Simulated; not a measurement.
# LiPb: how the settings move a relaxation, part 2 of 2

Aim: see which settings change the result for LiPb, by how much, and at what cost.

Reference level DFT, LDA, PAW with the program's default frozen-core files, scalar-relativistic; relaxation of cell and atoms. The steps go on from the part before.

## (4) Variant: symmetry.detect false, xc revpbe, dispersion d3bj

Input file input.yaml:

```yaml
crystal:
  lattice:
    - [3.522, 0.0, 0.0]
    - [0.0, 3.522, 0.0]
    - [0.0, 0.0, 3.522]
  atoms:
    - { symbol: Li, position: [0.5, 0.5, 0.5] }
    - { symbol: Pb, position: [0.0, 0.0, 0.0] }
  symmetry: { detect: false }
kpoints:
  mp_grid: { grid: [10, 10, 10] }
scf:
  occupations: { method: fermi_dirac, width: 0.1 }
hamiltonian:
  xc: revpbe
  pseudopotentials: { kind: paw }
  dispersion: d3bj
relax:
  f_tol: 0.002
  max_steps: 80
  cell: {}
output:
  forces: true
  stress: true
```

The run is started by

```
dft run input.yaml --threads 1 --pin off --max-ram 3072MiB --backend cpu --events-out ev --progress --plain --runs-dir out
```

Standard output:

```text
the start keeps a symmetry that the run doesn't impose, so 2 atoms are moved at random by 1.00e-2 Å, to let the relaxation leave a saddle point. relax.escape_saddle: false keeps them in place
Engine: dft
Pseudopotentials: kind: paw
Pseudopotential: Li, paw, valence charge 3, recommended cutoff 420 eV (normal), Li.paw
Pseudopotential: Pb, paw, valence charge 14, recommended cutoff 420 eV (normal), Pb.paw
Functional definition: revPBE
  parameter kappa = 1.245
  parameter beta = 0.06672455060314922
  exchange = pbe_x(kappa = kappa, mu = beta*pi^2/3)
  correlation = pbe_c(beta = beta)
Crystal: 2 atoms, lattice volume = 43.689 Å³
Basis set: ecut = 420 eV, 847 PW (Γ), exchange–correlation on 48×48×48 points (8 copies of the dense FFT grid, shifted against one another)
Bands: 13, of which v1, the nominal top of the filled ones, is band 9 counted from 1 (8 counted from 0)
Symmetry: 1 space group operations
k-points: 504 of 1000 (time reversal used)
Non-local potential: Li, projectors of the file, l = 0: 3, l = 1: 2, l = 2: 1
Non-local potential: Pb, projectors of the file, l = 0: 2, l = 1: 2, l = 2: 2, l = 3: 2
PAW form: soft (Blöchl's): semilocal exchange-correlation on the pseudo side does not see the compensation charge
PAW frozen core: Pb, regenerated for the run's functional, and the local potential with it (the file was generated under x = pbe(κ = 0.804, μ = 0.2195149727645171), c = pbe(β = 0.06672455060314922))
PAW one-centre angular grid: Li, 110 points (default); XC on 64 Gauss nodes
PAW one-centre angular grid: Pb, 590 points (default); XC on 64 Gauss nodes
Initial density: superposition of atomic densities (neutral atoms: chi_scale 0, normalization atom), corrected by the library's trained network
Initial wavefunctions: pseudopotential atomic-orbital guess
Functional: x = revpbe(κ = 1.245, μ = 0.2195149727645171), c = pbe(β = 0.06672455060314922)
SCF iter   1: F=—  HF=-12124.247614 eV  |F-HF|=—  |Δ(HF+E_count)|=         —  Δρ=1.53e-3  dr2=6.44e-4  ethr=1.77e-3  ⟨swp⟩=5.9  Hψ=37388  notcnv=0
preconditioner: auto → none  [metal: Δε(μ)=0.020 eV  Ē_g=17.904 eV  σ=0.100 eV  W_gap=0.05  n_scr=6 (ndim 8)  ℏωp=21.8 eV  f_vac=0.000  D(μ)=0.57/eV (n_scr^D=0)  sad-step TF]
SCF iter   2: F=—  HF=-12124.246549 eV  |F-HF|=—  |Δ(HF+E_count)|=   1.07e-3  Δρ=6.34e-4  dr2=6.45e-5  ethr=3.79e-6  ⟨swp⟩=2.0  Hψ=14341  notcnv=0
SCF iter   3: F=—  HF=-12124.246554 eV  |F-HF|=—  |Δ(HF+E_count)|=   4.52e-6  Δρ=2.37e-4  dr2=2.13e-5  ethr=3.79e-7  ⟨swp⟩=2.0  Hψ=10702  notcnv=0
SCF iter   4: F=—  HF=-12124.246520 eV  |F-HF|=—  |Δ(HF+E_count)|=   3.40e-5  Δρ=5.11e-5  dr2=1.42e-6  ethr=1.25e-7  ⟨swp⟩=2.3  Hψ=10526  notcnv=0
SCF iter   5: F=—  HF=-12124.246520 eV  |F-HF|=—  |Δ(HF+E_count)|=   5.39e-7  Δρ=1.66e-5  dr2=1.34e-7  ethr=8.35e-9  ⟨swp⟩=2.0  Hψ=10356  notcnv=0
SCF iter   6: F=-12124.246520 eV  HF=-12124.246520 eV  |F-HF|=1.19e-8  |Δ(HF+E_count)|=   1.70e-8  Δρ=4.76e-6  dr2=1.31e-8  ethr=5.88e-10  ⟨swp⟩=4.1  Hψ=18907  notcnv=0
SCF 1 converged in 6 iterations: F = -12124.246520 eV  dr2 = 1.31e-8
relax step   1: F+E_penalty+E_count = -12124.24652009 eV  Δ(F+E_penalty+E_count) = +0.000e0 eV  max|allowed force component| = 3.042e-2 eV/Å  Δτ_max = 0.0000 Å  P = -1.854 GPa  Ω = 43.689 Å³  (6 SCF iters, dr2 threshold 1.00e-7 eV, accepted)
Crystal: 2 atoms, lattice volume = 40.807 Å³
Basis set: ecut = 420 eV, 799 PW (Γ), exchange–correlation on 48×48×48 points (8 copies of the dense FFT grid, shifted against one another)
Initial density: handed on by an earlier stage of this run
Initial wavefunctions: those handed on with the density
iter 1 solved again at ethr=1.05e-5 eV; its pass at ethr=3.10e-3 eV (dr2=1.78e-3 eV) is discarded
SCF iter   1: F=—  HF=-12124.260587 eV  |F-HF|=—  |Δ(HF+E_count)|=         —  Δρ=2.09e-3  dr2=1.96e-3  ethr=1.05e-5  ⟨swp⟩=1.9  Hψ=51789  notcnv=0
preconditioner: auto → none  [metal: Δε(μ)=0.047 eV  Ē_g=18.158 eV  σ=0.100 eV  W_gap=0.12  n_scr=6 (ndim 8)  ℏωp=22.5 eV  f_vac=0.000  D(μ)=0.52/eV (n_scr^D=0)]
SCF iter   2: F=—  HF=-12124.259690 eV  |F-HF|=—  |Δ(HF+E_count)|=   8.97e-4  Δρ=1.00e-3  dr2=1.89e-4  ethr=1.05e-5  ⟨swp⟩=2.8  Hψ=10372  notcnv=0
SCF iter   3: F=—  HF=-12124.259612 eV  |F-HF|=—  |Δ(HF+E_count)|=   7.81e-5  Δρ=2.93e-4  dr2=1.47e-5  ethr=1.11e-6  ⟨swp⟩=2.0  Hψ=7320  notcnv=0
SCF iter   4: F=—  HF=-12124.259615 eV  |F-HF|=—  |Δ(HF+E_count)|=   3.28e-6  Δρ=4.46e-5  dr2=7.00e-7  ethr=8.66e-8  ⟨swp⟩=2.3  Hψ=8538  notcnv=0
SCF iter   5: F=-12124.259616 eV  HF=-12124.259616 eV  |F-HF|=5.34e-8  |Δ(HF+E_count)|=   4.05e-7  Δρ=1.17e-5  dr2=7.31e-8  ethr=1.18e-9  ⟨swp⟩=4.7  Hψ=21647  notcnv=0
SCF 2 converged in 5 iterations: F = -12124.259616 eV  dr2 = 7.31e-8
relax step   2: F+E_penalty+E_count = -12124.25961584 eV  Δ(F+E_penalty+E_count) = -1.310e-2 eV  max|allowed force component| = 3.592e-2 eV/Å  Δτ_max = 0.0197 Å  P = +0.587 GPa  Ω = 40.807 Å³  energy of the carried Pulay correction = +2.998e-4 eV  (5 SCF iters, dr2 threshold 2.00e-7 eV, accepted)
Crystal: 2 atoms, lattice volume = 41.455 Å³
iter 1 solved again at ethr=1.41e-6 eV; its pass at ethr=3.10e-3 eV (dr2=2.40e-4 eV) is discarded
SCF iter   1: F=—  HF=-12124.261080 eV  |F-HF|=—  |Δ(HF+E_count)|=         —  Δρ=9.01e-4  dr2=2.72e-4  ethr=1.41e-6  ⟨swp⟩=1.9  Hψ=50321  notcnv=0
preconditioner: auto → none  [metal: Δε(μ)=0.045 eV  Ē_g=18.145 eV  σ=0.100 eV  W_gap=0.11  n_scr=6 (ndim 8)  ℏωp=22.3 eV  f_vac=0.000  D(μ)=0.53/eV (n_scr^D=0)]
SCF iter   2: F=—  HF=-12124.261001 eV  |F-HF|=—  |Δ(HF+E_count)|=   7.95e-5  Δρ=3.89e-4  dr2=3.20e-5  ethr=1.41e-6  ⟨swp⟩=2.2  Hψ=10248  notcnv=0
SCF iter   3: F=—  HF=-12124.260965 eV  |F-HF|=—  |Δ(HF+E_count)|=   3.64e-5  Δρ=1.17e-4  dr2=2.53e-6  ethr=1.88e-7  ⟨swp⟩=1.4  Hψ=6982  notcnv=0
SCF iter   4: F=-12124.260965 eV  HF=-12124.260965 eV  |F-HF|=3.24e-8  |Δ(HF+E_count)|=   5.80e-7  Δρ=1.22e-5  dr2=5.04e-8  ethr=1.18e-9  ⟨swp⟩=3.2  Hψ=25713  notcnv=0
SCF 3 converged in 4 iterations: F = -12124.260965 eV  dr2 = 5.04e-8
relax step   3: F+E_penalty+E_count = -12124.26096519 eV  Δ(F+E_penalty+E_count) = -1.349e-3 eV  max|allowed force component| = 6.042e-3 eV/Å  Δτ_max = 0.0116 Å  P = -0.049 GPa  Ω = 41.455 Å³  energy of the carried Pulay correction = +2.294e-4 eV  (4 SCF iters, dr2 threshold 2.00e-7 eV, accepted)
Crystal: 2 atoms, lattice volume = 41.405 Å³
iter 1 solved again at ethr=2.59e-8 eV; its pass at ethr=3.10e-3 eV (dr2=4.40e-6 eV) is discarded
SCF iter   1: F=—  HF=-12124.261026 eV  |F-HF|=—  |Δ(HF+E_count)|=         —  Δρ=1.21e-4  dr2=4.78e-6  ethr=2.59e-8  ⟨swp⟩=2.1  Hψ=47527  notcnv=0
preconditioner: auto → none  [metal: Δε(μ)=0.044 eV  Ē_g=18.138 eV  σ=0.100 eV  W_gap=0.11  n_scr=6 (ndim 8)  ℏωp=22.3 eV  f_vac=0.000  D(μ)=0.53/eV (n_scr^D=0)]
SCF iter   2: F=—  HF=-12124.260990 eV  |F-HF|=—  |Δ(HF+E_count)|=   3.63e-5  Δρ=4.93e-5  dr2=5.67e-7  ethr=2.59e-8  ⟨swp⟩=2.0  Hψ=10356  notcnv=0
SCF iter   3: F=—  HF=-12124.260990 eV  |F-HF|=—  |Δ(HF+E_count)|=   5.63e-8  Δρ=1.53e-5  dr2=4.69e-8  ethr=3.33e-9  ⟨swp⟩=1.0  Hψ=6552  notcnv=0
SCF iter   4: F=-12124.260990 eV  HF=-12124.260990 eV  |F-HF|=2.58e-10  |Δ(HF+E_count)|=  7.17e-10  Δρ=1.13e-6  dr2=3.05e-10  ethr=3.70e-11  ⟨swp⟩=5.0  Hψ=22023  notcnv=0
SCF 4 converged in 4 iterations: F = -12124.260990 eV  dr2 = 3.05e-10
relax step   4: F+E_penalty+E_count = -12124.26098954 eV  Δ(F+E_penalty+E_count) = -2.436e-5 eV  max|allowed force component| = 2.342e-6 eV/Å  Δτ_max = 0.0017 Å  P = -0.002 GPa  Ω = 41.405 Å³  energy of the carried Pulay correction = +2.347e-4 eV  (4 SCF iters, dr2 threshold 6.30e-9 eV, accepted)
Initial wavefunctions: pseudopotential atomic-orbital guess (no wavefunctions were taken with the density)
iter 1 solved again at ethr=4.27e-7 eV; its pass at ethr=3.10e-3 eV (dr2=7.26e-5 eV) is discarded
SCF iter   1: F=—  HF=-12124.260796 eV  |F-HF|=—  |Δ(HF+E_count)|=         —  Δρ=6.30e-5  dr2=3.26e-7  ethr=4.27e-7  ⟨swp⟩=2.9  Hψ=54160  notcnv=0
preconditioner: auto → none  [metal: Δε(μ)=0.044 eV  Ē_g=18.139 eV  σ=0.100 eV  W_gap=0.11  n_scr=6 (ndim 8)  ℏωp=22.3 eV  f_vac=0.000  D(μ)=0.53/eV (n_scr^D=0)]
SCF iter   2: F=—  HF=-12124.260761 eV  |F-HF|=—  |Δ(HF+E_count)|=   3.49e-5  Δρ=2.93e-5  dr2=5.96e-8  ethr=1.91e-9  ⟨swp⟩=2.0  Hψ=10862  notcnv=0
SCF iter   3: F=—  HF=-12124.260761 eV  |F-HF|=—  |Δ(HF+E_count)|=   8.28e-8  Δρ=5.23e-6  dr2=2.56e-9  ethr=3.50e-10  ⟨swp⟩=2.8  Hψ=9940  notcnv=0
SCF iter   4: F=—  HF=-12124.260761 eV  |F-HF|=—  |Δ(HF+E_count)|=   3.60e-9  Δρ=8.93e-7  dr2=9.71e-11  ethr=1.51e-11  ⟨swp⟩=2.0  Hψ=10350  notcnv=0
SCF iter   5: F=-12124.260761 eV  HF=-12124.260761 eV  |F-HF|=1.82e-12  |Δ(HF+E_count)|=  1.51e-10  Δρ=8.50e-8  dr2=1.77e-12  ethr=1.00e-12  ⟨swp⟩=6.0  Hψ=25855  notcnv=0
SCF 5 converged in 5 iterations: F = -12124.260761 eV  dr2 = 1.77e-12
relax step   5: F+E_penalty+E_count = -12124.26076070 eV  Δ(F+E_penalty+E_count) = +2.288e-4 eV  max|allowed force component| = 5.699e-6 eV/Å  Δτ_max = 0.0000 Å  P = -0.004 GPa  Ω = 41.405 Å³  stress off target by 4.02e-3 GPa  SCF on the basis re-selected at this cell (its energy is not comparable with the rows above)  (5 SCF iters)
basis re-selected at this cell: Δ(F+E_penalty+E_count) = +2.288e-4 eV, ΔP = -0.001 GPa vs the last step (what re-selecting the basis moved, of the pressure what is left beyond the Pulay correction that the steps carried, after the strain that the cell walked since its last selection, with what the two solves' SCF thresholds leave and, on support functions, any second-order correction that the steps lacked; it is no measure of the basis error at this ecutwfc). This SCF's stress stands 4.02e-3 GPa from its target on what of the cell is left free (relax.cell.stress_tol is 5.00e-2 GPa) and its largest allowed force component is 5.70e-6 eV/Å (relax.f_tol is 2.00e-3 eV/Å): within both
WARN: the relaxation ended near the 48 symmetry operations of its rattled start. A stable structure does so, and so can a saddle point along a move or strain that wasn't checked. `relax.random_displacement` or `relax.escape_saddle: true` tries the moves, and a distorted `crystal.lattice` a strain
SCF converged after 5 iterations
Free energy (F): -12124.260761 eV
Harris-Foulkes:  -12124.260761 eV  (|F-HF|=1.82e-12)
Internal energy: -12124.242900 eV  (E = F + TS)
E sigma→0 (E₀):  -12124.251830 eV
Entropy (-TS):   -0.017861 eV (-8.930 meV/atom)
Fermi energy:    9.150940 eV
--- Per-component energies (eV) ---
  E_band       = -129.049436
  E_kinetic    = 313.273570
  E_local      = -1198.800429  (includes V_loc(G=0)·N_el)
  E_nonlocal   = 316.125512
  E_hartree    = 468.782270
  E_xc         = -232.084381
  E_vxc        = -146.723854  (∫ρ·V_xc dr)
  E_paw        = -10439.642343  (= ΣΔE_a)
  E_vpaw       = -350.488813  (= ΣTr[D̂ρ^β])
  E_aug_tail   = 0.000054  (compensation charges beyond the density's cutoff)
  E_ewald      = -1350.688122
  E_disp       = -1.264369  (pairwise vdW)
  E_core_change = 0.055338  (= ΣΔE_core)
  E_smearing   = -0.017861  (= −TS)
  E_closure    = 0.000000  (closes the sum)
  Σ components = -12124.260761   (vs F -12124.260761, Δ=0.00e0)
--- Forces (eV/Å), atoms counted from 1 ---
  atom   1  Li     0.00000064     0.00000572     0.00000349
  atom   2  Pb    -0.00000050    -0.00000568    -0.00000337
  max |Σ_I F_I| component: 1.42e-7 eV/Å
--- Stress (GPa, compression-positive) ---
       -0.004016       0.000012       0.000004
        0.000012      -0.002671       0.000083
        0.000004       0.000083      -0.003863
  P = ⅓ Tr σ = -0.0035 GPa (-0.035 kbar)
--- Relaxed structure (4 steps of the walk, 4 accepted, 1 SCFs on fresh bases) ---
  F+E_penalty+E_count = -12124.26076070 eV   max|allowed force component| = 5.699e-6 eV/Å   (the final SCF, on the basis selected at the relaxed cell)
  cell:  # Å, volume = 41.4049 Å³
    - [3.4595791327336447, -1.1825938020194895e-6, -4.101542301684762e-7]
    - [-1.1825938020194895e-6, 3.4594484373815817, -7.900963716179249e-6]
    - [-4.101542301684762e-7, -7.900963716179249e-6, 3.4595642802770934]
  atoms:
    - { symbol: Li, position: [0.5003929907450547, 0.49987178353720707, 0.5003152364271504] }
    - { symbol: Pb, position: [0.0003930865140177768, -0.0001273407907872067, 0.00031576901122501173] }
```

Wall time 62 s (1 thread of Intel Xeon Platinum 8488C (Sapphire Rapids), shared host); peak memory 0.69 GiB.

After a change of functional the difference of the totals has no physical meaning; the final volume goes from 41.35 to 41.40 Å³. The dispersion term changed too. Cost: 24 SCF cycles against 23, 62 s against 4.7 s.

## (5) Comparison

The summary covers parts 1 to 2.

```tsv
run	ending	energy change	pressure (GPa)	gap (eV)	force (eV/Å)	cycles	time
reference	converged	0	0.0	0.00	0.00	23	4.7 s
1: chi_scale 0.3, f_tol 0.1, max_displacement 0.1	converged	0.0 meV/atom	0.0	0.00	0.00	24	5.5 s
2: symmetry.detect false, xc revpbe, dispersion d3bj	converged	not comparable	0.0	0.00	0.00	24	62 s
```

Times don't compare one to one where runs were asked for different outputs or read a saved state (see the inputs); cycles may leave out searches for a lower state.

«chi_scale 0.3, f_tol 0.1, max_displacement 0.1» leaves the energy as it was.
